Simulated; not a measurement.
# C₄H₃IS: one molecule under many settings

Aim: run C₄H₃IS under a spread of inputs, and see what each costs and gives.

The runs use an electronic-structure code, Gaussian basis; the settings change from run to run.

## 1. The geometry

An earlier PBE0-D4 in a triple-zeta def2 set relaxation fixed the geometry. I takes a core potential in def2 sets; no spin-orbit term is included.

SMILES `Ic1ccsc1`, 9 atoms, charge 0, spin multiplicity 1.

Atoms are counted from 1 here; the program's logs count them from 0.

Bond lengths: I1–C2 2.072 Å, C2–C3 1.418 Å, C2–C6 1.362 Å, C3–C4 1.362 Å, C3–H7 1.081 Å, C4–S5 1.705 Å, C4–H8 1.079 Å, S5–C6 1.705 Å, C6–H9 1.078 Å. Angles: I1–C2–C3 123.1°, I1–C2–C6 123.4°, C3–C2–C6 113.5°, C2–C3–C4 111.6°, C2–C3–H7 124.1°, C4–C3–H7 124.3°, C3–C4–S5 111.8°, C3–C4–H8 127.9°, S5–C4–H8 120.3°, C4–S5–C6 92.4°, C2–C6–S5 110.7°, C2–C6–H9 128.3°, S5–C6–H9 121.0°.

## 2. B2PLYP/STO-3G

Set apart from the defaults: the search for lower states set to off.

Input file in.yaml:

```yaml
crystal:
  periodic: [false, false, false]
  atoms:
    - {symbol: I, position_ang: [-1.330895, -0.096905, 2.603286]}
    - {symbol: C, position_ang: [-0.417881, 0.108115, 0.754573]}
    - {symbol: C, position_ang: [0.226733, -0.962809, 0.085908]}
    - {symbol: C, position_ang: [0.745017, -0.567192, -1.109820]}
    - {symbol: S, position_ang: [0.450370, 1.084343, -1.412650]}
    - {symbol: C, position_ang: [-0.378371, 1.281884, 0.064460]}
    - {symbol: H, position_ang: [0.296843, -1.967392, 0.478228]}
    - {symbol: H, position_ang: [1.285593, -1.164569, -1.828004]}
    - {symbol: H, position_ang: [-0.788908, 2.238126, 0.346919]}
basis:
  gaussian: {orbitals: STO-3G}
hamiltonian: {xc: {name: B2PLYP}}
scf: {lower_state_search: off}
output: {forces: true}
```

On the command line:

```console
dft run in.yaml --threads 4 --pin off --events-out ev --progress --plain --max-ram 10444MiB
```

The program printed (excerpt; [...] marks lines left out):

```text
Functional definition: B2PLYP
  name "B2PLYP"
  cite "Grimme, J. Chem. Phys. 124, 034108 (2006) doi:10.1063/1.2148954"
  cite "Becke, Phys. Rev. A 38, 3098 (1988) doi:10.1103/PhysRevA.38.3098"
  cite "Lee, Yang & Parr, Phys. Rev. B 37, 785 (1988) doi:10.1103/PhysRevB.37.785"
[...]
712 factors; integrals over basis functions are off by at most 3.4e-5 eV
[...]
mean field -201308.58633526 eV, -7397.9540959601 hartree, gradient 5.1e-7 eV, S^2 0.000000; 0 other end points of the search recorded, 0 dependent functions left out
27 core orbitals not correlated: weight in the atoms' cores, before any rotation towards them, 1.000 or more for the frozen orbitals, at most 0.000 for the correlated occupied ones
reference -201308.58646031 eV, -7397.9541005556 hartree; 21, 21 occupied and 11, 11 virtual orbitals, 712 factors
second order -9.86226574 eV of doubles, -0.00000000 eV of singles
[...]
Total energy: -201311.24927206 eV, -7398.0519570825 hartree
Atom 0 at    -1.330895    -0.096905     2.603286 Å, force    -0.308118    -0.096296     0.638181 eV/Å
Atom 1 at    -0.417881     0.108115     0.754573 Å, force    -0.862291     0.360483     1.455343 eV/Å
Atom 2 at     0.226733    -0.962809     0.085908 Å, force     0.454673    -0.971627    -0.358668 eV/Å
Atom 3 at     0.745017    -0.567192    -1.109820 Å, force     0.242808    -0.712712    -0.089496 eV/Å
Atom 4 at     0.450370     1.084343    -1.412650 Å, force     0.607390     1.591352    -1.992130 eV/Å
Atom 5 at    -0.378371     1.281884     0.064460 Å, force    -0.207641     0.224176     0.279709 eV/Å
Atom 6 at     0.296843    -1.967392     0.478228 Å, force     0.030212    -0.529087     0.219520 eV/Å
Atom 7 at     1.285593    -1.164569    -1.828004 Å, force     0.272967    -0.353856    -0.335423 eV/Å
Atom 8 at    -0.788908     2.238126     0.346919 Å, force    -0.230000     0.487566     0.182964 eV/Å
Dipole moment:     0.164446     0.101069    -0.366539 e Å
Checks for a lower state left out: starts, cluster_reference, orbital_swaps, neighbouring_geometries, increment
```

Run time: 2.5 s. Hardware: 4 threads of Arm Neoverse V1, shared host.

Largest force 2.621 eV/Å, dipole 1.99 D.

## 3. rPW86-PBE/STO-3G

Set apart from the defaults: charge -1, multiplicity 2, D3(BJ) dispersion.

Edit in.yaml of step 2 so:

```diff
@@ -14,4 +14,4 @@
   gaussian: {orbitals: STO-3G}
-hamiltonian: {xc: {name: B2PLYP}}
-scf: {lower_state_search: off}
-output: {forces: true}
+total_charge: -1
+magnetization: {spin_polarized: true, initial_magnetization: 1}
+hamiltonian: {xc: {name: rPW86-PBE}, dispersion: d3bj}
```

The command is unchanged.

The program printed:

```text
Functional definition: rPW86-PBE
  name "rPW86-PBE"
  cite "Murray, Lee & Langreth, J. Chem. Theory Comput. 5, 2754 (2009) doi:10.1021/ct900365q"
  cite "Perdew, Burke & Ernzerhof, Phys. Rev. Lett. 77, 3865 (1996) doi:10.1103/PhysRevLett.77.3865"
  parent pbe
  exchange = rpw86_x
  correlation = pbe_c
714 factors; integrals over basis functions are off by at most 3.4e-5 eV
mean field evaluation 1: about -201380.2874 eV, gradient 1.3e1 eV
mean field evaluation 2: about -201372.7286 eV, gradient 3.4e1 eV
mean field evaluation 4: about -201381.2754 eV, gradient 3.3e0 eV
mean field evaluation 8: about -201378.4810 eV, gradient 1.6e1 eV
mean field evaluation 16: about -201381.2690 eV, gradient 1.7e-2 eV
mean field evaluation 32: about -201380.6310 eV, gradient 9.0e0 eV
mean field -201381.26890645 eV, -7400.6251311855 hartree, gradient 1.4e-5 eV, S^2 0.755247; 3 other end points of the search recorded, 0 dependent functions left out
reference -201381.26897894 eV, -7400.6251338495 hartree; 49, 48 occupied and 10, 11 virtual orbitals, 714 factors
Total energy: -201381.58518495 eV, -7400.6367542059 hartree
```

Run time: 7.5 s. Hardware: 4 threads of Arm Neoverse V1, shared host.

⟨S²⟩ 0.755.

## 4. BHLYP/def2-SVPD

Options: charge -1, multiplicity 2, high accuracy.

Edit in.yaml of step 3 so:

```diff
@@ -13,5 +13,7 @@
 basis:
-  gaussian: {orbitals: STO-3G}
+  gaussian: {orbitals: def2-SVPD}
 total_charge: -1
 magnetization: {spin_polarized: true, initial_magnetization: 1}
-hamiltonian: {xc: {name: rPW86-PBE}, dispersion: d3bj}
+hamiltonian: {xc: {name: BHLYP}}
+accuracy: high
+output: {forces: true}
```

Same command.

The program printed (excerpt; [...] marks lines left out):

```text
Functional definition: BHLYP
  name "BHLYP"
  cite "Becke, J. Chem. Phys. 98, 1372 (1993) doi:10.1063/1.464304"
  cite "Becke, Phys. Rev. A 38, 3098 (1988) doi:10.1103/PhysRevA.38.3098"
  cite "Lee, Yang & Parr, Phys. Rev. B 37, 785 (1988) doi:10.1103/PhysRevB.37.785"
[...]
3441 factors; integrals over basis functions are off by at most 4.0e-9 eV
[...]
mean field -23121.40606086 eV, -849.6960004847 hartree, gradient 6.2e-8 eV, S^2 0.755960; 4 other end points of the search recorded, 0 dependent functions left out
[...]
reference -23121.40608444 eV, -849.6960013514 hartree; 35, 34 occupied and 131, 132 virtual orbitals, 3441 factors
Total energy: -23121.40608444 eV, -849.6960013514 hartree
Atom 0 at    -1.330895    -0.096905     2.603286 Å, force    -1.758278    -0.451715     3.590032 eV/Å
Atom 1 at    -0.417881     0.108115     0.754573 Å, force     1.139357     0.803790    -2.594335 eV/Å
Atom 2 at     0.226733    -0.962809     0.085908 Å, force     0.076004     0.522644    -0.418984 eV/Å
Atom 3 at     0.745017    -0.567192    -1.109820 Å, force     0.100197    -0.445206     0.042512 eV/Å
Atom 4 at     0.450370     1.084343    -1.412650 Å, force     0.454760     0.443052    -1.099851 eV/Å
Atom 5 at    -0.378371     1.281884     0.064460 Å, force    -0.040069    -0.812439     0.502937 eV/Å
Atom 6 at     0.296843    -1.967392     0.478228 Å, force    -0.000122    -0.101343     0.053367 eV/Å
Atom 7 at     1.285593    -1.164569    -1.828004 Å, force     0.079414    -0.047296    -0.126779 eV/Å
Atom 8 at    -0.788908     2.238126     0.346919 Å, force    -0.051263     0.088514     0.051102 eV/Å
Dipole moment:     0.556518     0.084074    -1.105402 e Å
```

It took 37 s on 4 threads of Arm Neoverse V1, shared host; peak memory 1.3 GiB.

Largest force 4.023 eV/Å, ⟨S²⟩ 0.756.

## 5. wPBEh/x2c-TZVPPall

Options: atoms shaken by 0.15 Å, relativity set to scalar.

Input file in.yaml:

```yaml
crystal:
  periodic: [false, false, false]
  atoms:
    - {symbol: I, position_ang: [-1.492875, -0.337533, 2.457483]}
    - {symbol: C, position_ang: [-0.181271, 0.257835, 0.950367]}
    - {symbol: C, position_ang: [0.287854, -0.913717, 0.283738]}
    - {symbol: C, position_ang: [0.498750, -0.625277, -0.870264]}
    - {symbol: S, position_ang: [0.731077, 1.204104, -1.427960]}
    - {symbol: C, position_ang: [-0.489346, 1.241685, 0.125894]}
    - {symbol: H, position_ang: [0.271349, -1.816082, 0.320310]}
    - {symbol: H, position_ang: [1.186942, -1.267374, -1.762078]}
    - {symbol: H, position_ang: [-0.806952, 2.347590, 0.431352]}
basis:
  gaussian: {orbitals: x2c-TZVPPall}
hamiltonian: {xc: {name: wPBEh}, pseudopotentials: {relativity: scalar}}
output: {forces: true}
```

Same command.

The program printed (excerpt; [...] marks lines left out):

```text
Functional definition: wPBEh
  name "wPBEh"
  cite "Heyd, Scuseria & Ernzerhof, J. Chem. Phys. 118, 8207 (2003) doi:10.1063/1.1564060"
  cite "Krukau, Vydrov, Izmaylov & Scuseria, J. Chem. Phys. 125, 224106 (2006) doi:10.1063/1.2404663"
  cite "Heyd & Scuseria, J. Chem. Phys. 120, 7274 (2004) doi:10.1063/1.1668634"
  cite "Ernzerhof & Perdew, J. Chem. Phys. 109, 3313 (1998) doi:10.1063/1.476928"
  cite "Perdew, Burke & Ernzerhof, Phys. Rev. Lett. 77, 3865 (1996) doi:10.1103/PhysRevLett.77.3865"
  parent pbe
[...]
1811 factors; their error is unknown
111 factors; integrals over basis functions are off by at most 2.5e-7 eV
[...]
mean field -208670.74969750 eV, -7668.5086092691 hartree, gradient 3.5e-5 eV, S^2 0.000000; 0 other end points of the search recorded, 0 dependent functions left out
[...]
reference -208670.74973455 eV, -7668.5086106305 hartree; 48, 48 occupied and 220, 220 virtual orbitals, 1811 factors
Total energy: -208670.74973455 eV, -7668.5086106305 hartree
Relativity: scalar
Atom 0 at    -1.492875    -0.337533     2.457483 Å, force    -0.279281     0.460433     1.009415 eV/Å
Atom 1 at    -0.181271     0.257835     0.950367 Å, force    -2.524290    -2.063018     1.160043 eV/Å
Atom 2 at     0.287854    -0.913717     0.283738 Å, force    -1.199525     7.981460     5.234379 eV/Å
Atom 3 at     0.498750    -0.625277    -0.870264 Å, force     7.998714     2.444606   -15.169207 eV/Å
Atom 4 at     0.731077     1.204104    -1.427960 Å, force    -3.695617    -2.929886     3.456741 eV/Å
Atom 5 at    -0.489346     1.241685     0.125894 Å, force     2.363745     6.438217    -0.800403 eV/Å
Atom 6 at     0.271349    -1.816082     0.320310 Å, force    -0.330513   -10.815407     2.869992 eV/Å
Atom 7 at     1.186942    -1.267374    -1.762078 Å, force    -2.666445     1.296586     2.913785 eV/Å
Atom 8 at    -0.806952     2.347590     0.431352 Å, force     0.333213    -2.812990    -0.674746 eV/Å
Dipole moment:     0.078170    -0.098938    -0.090128 e Å
```

Wall time 11 s (4 threads of Arm Neoverse V1, shared host); peak memory 1.2 GiB.

Largest force 17.322 eV/Å, dipole 0.74 D.

## 6. wB97M-V/x2c-TZVPPall

This run has finite nuclei.

Input file in.yaml:

```yaml
crystal:
  periodic: [false, false, false]
  atoms:
    - {symbol: I, position_ang: [-1.330895, -0.096905, 2.603286]}
    - {symbol: C, position_ang: [-0.417881, 0.108115, 0.754573]}
    - {symbol: C, position_ang: [0.226733, -0.962809, 0.085908]}
    - {symbol: C, position_ang: [0.745017, -0.567192, -1.109820]}
    - {symbol: S, position_ang: [0.450370, 1.084343, -1.412650]}
    - {symbol: C, position_ang: [-0.378371, 1.281884, 0.064460]}
    - {symbol: H, position_ang: [0.296843, -1.967392, 0.478228]}
    - {symbol: H, position_ang: [1.285593, -1.164569, -1.828004]}
    - {symbol: H, position_ang: [-0.788908, 2.238126, 0.346919]}
basis:
  gaussian: {orbitals: x2c-TZVPPall, nuclear_model: gaussian}
hamiltonian: {xc: {name: wB97M-V}}
```

Same command.

The program printed (excerpt; [...] marks lines left out):

```text
Functional definition: wB97M-V
  name "wB97M-V"
  cite "Mardirossian & Head-Gordon, J. Chem. Phys. 144, 214110 (2016) doi:10.1063/1.4952647"
  cite "Becke, J. Chem. Phys. 107, 8554 (1997) doi:10.1063/1.475007"
  cite "Vydrov & Van Voorhis, J. Chem. Phys. 133, 244103 (2010) doi:10.1063/1.3521275"
  # Of w^i u^j: cxij and so on, Table III.
[...]
  gx(w, u) = 1 - cx + cx01*u + cx10*w
  gss(w, u) = css00 + css04*u^4 + css10*w + css20*w^2 + css43*w^4*u^3
  gos(w, u) = cos00 + cos10*w + (cos20 + cos21*u)*w^2 + (cos60 + cos61*u)*w^6
[...]
      + integral(e_c_pw_mod_opposite_spin*gos(b97_w_opposite, b97_u_opposite)) + vv10(b, c)
1745 factors; their error is unknown
337 factors; integrals over basis functions are off by at most 7.4e-6 eV
[...]
mean field -208674.83314582 eV, -7668.6586732267 hartree, gradient 3.7e-5 eV, S^2 0.000000; 0 other end points of the search recorded, 0 dependent functions left out
reference -208674.83318834 eV, -7668.6586747892 hartree; 48, 48 occupied and 220, 220 virtual orbitals, 1745 factors
Total energy: -208674.83318834 eV, -7668.6586747892 hartree
Relativity: scalar
```

Wall time 17 s (4 threads of Arm Neoverse V1, shared host); peak memory 1.1 GiB.

## 7. B97M-V/def2-mTZVP

Options: charge +1, multiplicity 2, a grid of angular degree 11.

Edit in.yaml of step 6 so:

```diff
@@ -13,3 +13,6 @@
 basis:
-  gaussian: {orbitals: x2c-TZVPPall, nuclear_model: gaussian}
-hamiltonian: {xc: {name: wB97M-V}}
+  gaussian: {orbitals: def2-mTZVP, final_grid: {core_spheres: 5, valence_spheres: 4, degree: 11}}
+total_charge: 1
+magnetization: {spin_polarized: true, initial_magnetization: 1}
+hamiltonian: {xc: {name: B97M-V}}
+output: {forces: true}
```

Launched as before.

The program printed (excerpt; [...] marks lines left out):

```text
Functional definition: B97M-V
  name "B97M-V"
  cite "Mardirossian & Head-Gordon, J. Chem. Phys. 142, 074111 (2015) doi:10.1063/1.4907719"
  cite "Becke, J. Chem. Phys. 107, 8554 (1997) doi:10.1063/1.475007"
  cite "Vydrov & Van Voorhis, J. Chem. Phys. 133, 244103 (2010) doi:10.1063/1.3521275"
  # Of w^i u^j: cxij and so on, Table III.
[...]
  gx(w, u) = cx00 + cx01*u + cx02*u^2 + (cx10 + cx11*u)*w
  gss(w, u) = css00 + css02*u^2 + css10*w + (css32*w^3 + css42*w^4)*u^2
  gos(w, u) = cos00 + cos01*u + cos03*u^3 + cos10*w + cos32*w^3*u^2
[...]
      + integral(e_c_pw_mod_opposite_spin*gos(b97_w_opposite, b97_u_opposite)) + vv10(b, c)
1407 factors; their error is unknown
[...]
mean field -23120.46211209 eV, -849.6613110074 hartree, gradient 2.6e-5 eV, S^2 0.758095; 6 other end points of the search recorded, 0 dependent functions left out
[...]
Total energy: -23120.46216624 eV, -849.6613129971 hartree
Atom 0 at    -1.330895    -0.096905     2.603286 Å, force     0.286151     0.085986    -0.590814 eV/Å
Atom 1 at    -0.417881     0.108115     0.754573 Å, force    -0.238376    -2.080866     1.543863 eV/Å
Atom 2 at     0.226733    -0.962809     0.085908 Å, force     0.128921    -0.133804    -0.175837 eV/Å
Atom 3 at     0.745017    -0.567192    -1.109820 Å, force    -0.118279    -0.991483     0.745374 eV/Å
Atom 4 at     0.450370     1.084343    -1.412650 Å, force    -0.322344     1.504146    -0.173429 eV/Å
Atom 5 at    -0.378371     1.281884     0.064460 Å, force     0.213921     1.677261    -1.285948 eV/Å
Atom 6 at     0.296843    -1.967392     0.478228 Å, force    -0.010675     0.124735    -0.044894 eV/Å
Atom 7 at     1.285593    -1.164569    -1.828004 Å, force    -0.046446    -0.040318     0.109582 eV/Å
Atom 8 at    -0.788908     2.238126     0.346919 Å, force     0.107127    -0.145657    -0.127898 eV/Å
Dipole moment:     0.293850     0.036020    -0.579293 e Å
```

Run time: 14 s. Hardware: 4 threads of Arm Neoverse V1, shared host.

Largest force 2.602 eV/Å, ⟨S²⟩ 0.758.

## 8. MP2/def2-SVPD

Set apart from the defaults: density fitting with def2-universal-jkfit, a grid of angular degree 11, the search for lower states set to off.

Edit in.yaml of step 7 so:

```diff
@@ -13,6 +13,5 @@
 basis:
-  gaussian: {orbitals: def2-mTZVP, final_grid: {core_spheres: 5, valence_spheres: 4, degree: 11}}
-total_charge: 1
-magnetization: {spin_polarized: true, initial_magnetization: 1}
-hamiltonian: {xc: {name: B97M-V}}
-output: {forces: true}
+  gaussian: {orbitals: def2-SVPD, fitting: {mean_field: def2-universal-jkfit}, final_grid: {core_spheres: 5, valence_spheres: 4, degree: 11}}
+hamiltonian: {xc: {name: HF}}
+correlation: {method: mp2}
+scf: {lower_state_search: off}
```

Launched as before.

The program printed (excerpt; [...] marks lines left out):

```text
Functional definition: HF
  name "HF"
  cite "Fock, Z. Phys. 61, 126 (1930) doi:10.1007/BF01340294"
  parent pbe
[...]
700 factors; integrals over basis functions are off by at most 2.0e-1 eV
[...]
mean field -23051.83178216 eV, -847.1391929018 hartree, gradient 2.9e-6 eV, S^2 0.000000; 0 other end points of the search recorded, 0 dependent functions left out
13 core orbitals not correlated: weight in the atoms' cores, before any rotation towards them, 1.000 or more for the frozen orbitals, at most 0.000 for the correlated occupied ones
reference -23051.83178216 eV, -847.1391929018 hartree; 21, 21 occupied and 132, 132 virtual orbitals, 700 factors
second order -22.20348523 eV of doubles, -0.00000000 eV of singles
Total energy: -23074.03526739 eV, -847.9551559338 hartree
Checks for a lower state left out: stability, starts, cluster_reference, orbital_swaps, neighbouring_geometries, increment
```

Run time: 0.85 s. Hardware: 4 threads of Arm Neoverse V1, shared host.

## 9. r2SCAN/def2-mTZVPP

This run has multiplicity 3.

Edit in.yaml of step 8 so:

```diff
@@ -13,5 +13,5 @@
 basis:
-  gaussian: {orbitals: def2-SVPD, fitting: {mean_field: def2-universal-jkfit}, final_grid: {core_spheres: 5, valence_spheres: 4, degree: 11}}
-hamiltonian: {xc: {name: HF}}
-correlation: {method: mp2}
-scf: {lower_state_search: off}
+  gaussian: {orbitals: def2-mTZVPP}
+magnetization: {spin_polarized: true, initial_magnetization: 2}
+hamiltonian: {xc: {name: r2SCAN}}
+output: {forces: true}
```

Same command.

The program printed (excerpt; [...] marks lines left out):

```text
Functional definition: r2SCAN
  name "r2SCAN"
  cite "Furness, Kaplan, Ning, Perdew & Sun, J. Phys. Chem. Lett. 11, 8208 (2020) doi:10.1021/acs.jpclett.0c02405"
  cite "Furness, Kaplan, Ning, Perdew & Sun, J. Phys. Chem. Lett. 11, 9248 (2020) doi:10.1021/acs.jpclett.0c03077"
  parent r2scan
[...]
1471 factors; their error is unknown
[...]
mean field -23128.16835888 eV, -849.9445103532 hartree, gradient 7.5e-6 eV, S^2 2.027764; 8 other end points of the search recorded, 0 dependent functions left out
[...]
reference -23128.16837201 eV, -849.9445108356 hartree; 35, 33 occupied and 119, 121 virtual orbitals, 1471 factors
Total energy: -23128.16837201 eV, -849.9445108356 hartree
Atom 0 at    -1.330895    -0.096905     2.603286 Å, force     0.017984     0.103881    -0.088963 eV/Å
Atom 1 at    -0.417881     0.108115     0.754573 Å, force     0.822954    -6.227496     1.692376 eV/Å
Atom 2 at     0.226733    -0.962809     0.085908 Å, force    -1.722545     0.291418     3.132742 eV/Å
Atom 3 at     0.745017    -0.567192    -1.109820 Å, force     1.056171    -1.603398    -1.174947 eV/Å
Atom 4 at     0.450370     1.084343    -1.412650 Å, force     0.548910     2.973598    -2.604196 eV/Å
Atom 5 at    -0.378371     1.281884     0.064460 Å, force    -0.696694     4.507581    -1.032308 eV/Å
Atom 6 at     0.296843    -1.967392     0.478228 Å, force    -0.036431    -0.005115     0.072187 eV/Å
Atom 7 at     1.285593    -1.164569    -1.828004 Å, force     0.000438    -0.028505     0.014199 eV/Å
Atom 8 at    -0.788908     2.238126     0.346919 Å, force     0.009213    -0.011964    -0.011089 eV/Å
Dipole moment:     0.001561    -0.154269     0.077854 e Å
```

Run time: 43 s. Hardware: 4 threads of Arm Neoverse V1, shared host.

Largest force 6.506 eV/Å, dipole 0.83 D, ⟨S²⟩ 2.028.

## 10. All runs side by side

```csv
level,charge,multiplicity,geometry,functions,energy (eV),time
B2PLYP/STO-3G,0,1,relaxed,59,-201311.249,2.5 s
rPW86-PBE/STO-3G,-1,2,relaxed,59,-201381.585,7.5 s
BHLYP/def2-SVPD,-1,2,relaxed,166,-23121.406,37 s
wPBEh/x2c-TZVPPall,0,1,shaken,268,-208670.750,11 s
wB97M-V/x2c-TZVPPall,0,1,relaxed,268,-208674.833,17 s
B97M-V/def2-mTZVP,1,2,relaxed,143,-23120.462,14 s
MP2/def2-SVPD,0,1,relaxed,166,-23074.035,0.85 s
r2SCAN/def2-mTZVPP,0,3,relaxed,154,-23128.168,43 s
```

## 11. Results

| quantity | value |
| --- | --- |
| runs | 8 |
| quickest | MP2/def2-SVPD, 0.85 s |
| slowest | r2SCAN/def2-mTZVPP, 43 s |
| spread of total energies, same state and geometry | 185600.8 eV |

What this shows: r2SCAN/def2-mTZVPP took 51 times as long as MP2/def2-SVPD. The jobs differ in tasks and options as well as level. The totals spread over 185601 eV; they can't be compared across methods or bases. Some of these runs are scalar-relativistic and others not, which shifts the totals of all-electron atoms past neon by eV; core potentials, where a basis has them, take the core out of the total altogether. At the PBE0-D4/def2-TZVP geometry and in the same state, runs without warnings or point charges leave forces up to 2.62 eV/Å (B2PLYP/STO-3G), against 17.3 eV/Å where the atoms were moved.
